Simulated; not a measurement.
# C₃H₇FOZn: a spread of methods and bases, part 2 of 2

Gaussian basis; the settings change from run to run. Earlier steps stand in the parts before.

### 9 revPBE/def2-mTZVP

Set apart from the defaults: a grid of angular degree 23, finite nuclei, D3(BJ) dispersion.

Contents of in.yaml:

```yaml
crystal:
  periodic: [false, false, false]
  atoms:
    - {symbol: C, position_ang: [-0.664652, -0.223730, 1.244471]}
    - {symbol: C, position_ang: [0.571713, 0.156286, 0.451888]}
    - {symbol: C, position_ang: [0.950747, -0.918154, -0.549699]}
    - {symbol: O, position_ang: [0.416362, 1.408516, -0.172745]}
    - {symbol: Zn, position_ang: [-0.824246, 1.692077, -1.394684]}
    - {symbol: F, position_ang: [-2.000957, 2.106223, -2.609631]}
    - {symbol: H, position_ang: [-0.513766, -1.147312, 1.809243]}
    - {symbol: H, position_ang: [-1.514617, -0.386288, 0.568164]}
    - {symbol: H, position_ang: [-0.929380, 0.571462, 1.943644]}
    - {symbol: H, position_ang: [1.407103, 0.281798, 1.155396]}
    - {symbol: H, position_ang: [0.124721, -1.091335, -1.252470]}
    - {symbol: H, position_ang: [1.167691, -1.869779, -0.057674]}
    - {symbol: H, position_ang: [1.829679, -0.614463, -1.121104]}
basis:
  gaussian: {orbitals: def2-mTZVP, final_grid: {core_spheres: 8, valence_spheres: 7, degree: 23}, nuclear_model: gaussian}
hamiltonian: {xc: {name: revPBE}, dispersion: d3bj}
output: {forces: true}
```

On the command line:

```
> dft run in.yaml --threads 4 --pin off --events-out ev --progress --plain --max-ram 11315MiB
```

Standard output, shortened:

```text
Functional definition: revPBE
  name "revPBE"
  cite "Zhang & Yang, Phys. Rev. Lett. 80, 890 (1998) doi:10.1103/PhysRevLett.80.890"
  cite "Perdew, Burke & Ernzerhof, Phys. Rev. Lett. 77, 3865 (1996) doi:10.1103/PhysRevLett.77.3865"
[...]
1533 factors; their error is unknown
[...]
mean field -56406.88616298 eV, -2072.9148325290 hartree, gradient 1.3e-5 eV, S^2 0.000000; 0 other end points of the search recorded, 0 dependent functions left out
[...]
reference -56406.88621024 eV, -2072.9148342655 hartree; 36, 36 occupied and 118, 118 virtual orbitals, 1533 factors
Total energy: -56407.57381776 eV, -2072.9401033758 hartree
Atom 0 at    -0.664652    -0.223730     1.244471 Å, force    -0.126303    -0.082041     0.142629 eV/Å
Atom 1 at     0.571713     0.156286     0.451888 Å, force    -0.026249    -0.360284     0.115492 eV/Å
[...]
Atom 3 at     0.416362     1.408516    -0.172745 Å, force     0.452522     0.806437     0.093002 eV/Å
Atom 4 at    -0.824246     1.692077    -1.394684 Å, force    -0.083971    -0.109619    -0.032626 eV/Å
Atom 5 at    -2.000957     2.106223    -2.609631 Å, force    -0.375993     0.161974    -0.399793 eV/Å
Atom 6 at    -0.513766    -1.147312     1.809243 Å, force     0.023759    -0.231494     0.152296 eV/Å
Atom 7 at    -1.514617    -0.386288     0.568164 Å, force    -0.179251    -0.030428    -0.146762 eV/Å
Atom 8 at    -0.929380     0.571462     1.943644 Å, force    -0.078689     0.186066     0.163461 eV/Å
Atom 9 at     1.407103     0.281798     1.155396 Å, force     0.226563     0.043818     0.187433 eV/Å
Atom 10 at     0.124721    -1.091335    -1.252470 Å, force    -0.176871    -0.031520    -0.149636 eV/Å
Atom 11 at     1.167691    -1.869779    -0.057674 Å, force     0.061511    -0.247881     0.110140 eV/Å
Atom 12 at     1.829679    -0.614463    -1.121104 Å, force     0.202730     0.064931    -0.148970 eV/Å
Dipole moment:     0.204888    -0.302074     0.300799 e Å
```

Run time: 1.4 s. Hardware: 4 threads of Arm Neoverse V2, shared host.

Largest force 0.929 eV/Å, dipole 2.27 D.

### 10 B97M-V/cc-pVDZ

This run has multiplicity 3, restricted open-shell orbitals, atoms shaken by 0.03 Å.

Contents of in.yaml:

```yaml
crystal:
  periodic: [false, false, false]
  atoms:
    - {symbol: C, position_ang: [-0.659955, -0.209801, 1.266197]}
    - {symbol: C, position_ang: [0.590540, 0.101373, 0.471216]}
    - {symbol: C, position_ang: [0.948465, -0.890527, -0.522703]}
    - {symbol: O, position_ang: [0.428757, 1.393104, -0.155320]}
    - {symbol: Zn, position_ang: [-0.848790, 1.678087, -1.367490]}
    - {symbol: F, position_ang: [-1.974559, 2.070981, -2.556057]}
    - {symbol: H, position_ang: [-0.493970, -1.193777, 1.795181]}
    - {symbol: H, position_ang: [-1.523532, -0.456823, 0.540974]}
    - {symbol: H, position_ang: [-0.942095, 0.517816, 2.019670]}
    - {symbol: H, position_ang: [1.416242, 0.249893, 1.171931]}
    - {symbol: H, position_ang: [0.159116, -1.019384, -1.216236]}
    - {symbol: H, position_ang: [1.182455, -1.873771, -0.104195]}
    - {symbol: H, position_ang: [1.816620, -0.589752, -1.143794]}
basis:
  gaussian: {orbitals: cc-pVDZ}
magnetization: {spin_polarized: false, initial_magnetization: 2}
hamiltonian: {xc: {name: B97M-V}}
```

Launched as before.

Standard output, shortened:

```text
Functional definition: B97M-V
  name "B97M-V"
  cite "Mardirossian & Head-Gordon, J. Chem. Phys. 142, 074111 (2015) doi:10.1063/1.4907719"
  cite "Becke, J. Chem. Phys. 107, 8554 (1997) doi:10.1063/1.475007"
  cite "Vydrov & Van Voorhis, J. Chem. Phys. 133, 244103 (2010) doi:10.1063/1.3521275"
  # Of w^i u^j: cxij and so on, Table III.
[...]
  gx(w, u) = cx00 + cx01*u + cx02*u^2 + (cx10 + cx11*u)*w
  gss(w, u) = css00 + css02*u^2 + css10*w + (css32*w^3 + css42*w^4)*u^2
  gos(w, u) = cos00 + cos01*u + cos03*u^3 + cos10*w + cos32*w^3*u^2
[...]
      + integral(e_c_pw_mod_opposite_spin*gos(b97_w_opposite, b97_u_opposite)) + vv10(b, c)
1709 factors; their error is unknown
[...]
mean field -56395.79746305 eV, -2072.5073303226 hartree, gradient 3.2e-5 eV, S^2 2.000000; 10 other end points of the search recorded, 0 dependent functions left out
reference -56395.79754982 eV, -2072.5073335112 hartree; 37, 35 occupied and 111, 113 virtual orbitals, 1709 factors
Total energy: -56395.79754982 eV, -2072.5073335112 hartree
```

It took 62 s on 4 threads of Arm Neoverse V2, shared host.

### 11 All runs side by side

| level | charge | multiplicity | geometry | functions | energy (eV) | time |
| --- | --- | --- | --- | --- | --- | --- |
| B3LYP/STO-3G | 0 | 1 | relaxed | 50 | -55738.300 | 16 s |
| r2SCAN/def2-SVP | 0 | 1 | relaxed | 136 | -56392.602 | 4.1 s |
| B97M-V/pcseg-2 | 0 | 1 | relaxed | 304 | -56402.801 | 20 s |
| PBE/aug-cc-pVDZ | 0 | 1 | relaxed | 237 | -56396.050 | 38 s |
| SVWN5/def2-mTZVP | 0 | 1 | relaxed | 154 | -56272.728 | 1.4 s |
| PBE-QIDH/def2-mTZVPP | 0 | 1 | relaxed | 173 | -56388.830 | 14 s |
| wB97X-V/cc-pVTZ | 0 | 3 | shaken, point charge | 316 | -56401.632 | 2.3 min |
| revPBE/def2-mTZVP | 0 | 1 | relaxed | 154 | -56407.574 | 1.4 s |
| B97M-V/cc-pVDZ | 0 | 3 | shaken | 148 | -56395.798 | 62 s |

### 12 What came out

This closing draws on all 2 parts.

```
                                         quantity                     value
                                             runs                         9
                                         quickest   SVWN5/def2-mTZVP, 1.4 s
                                          slowest  wB97X-V/cc-pVTZ, 2.3 min
spread of total energies, same state and geometry                  669.3 eV
                  dipole, same state and geometry            0.88 to 2.51 D
```

In words: wB97X-V/cc-pVTZ took 95 times as long as SVWN5/def2-mTZVP. The jobs differ in tasks and options as well as level. Total energies at one charge and spin differ by 669 eV between levels, so only differences within one level mean anything. At the PBE0-D4/def2-TZVP geometry and in the same state, the sound runs without point charges leave forces up to 7.17 eV/Å (B3LYP/STO-3G). At that geometry and state the dipole changes by 184 % between the lowest and highest value.
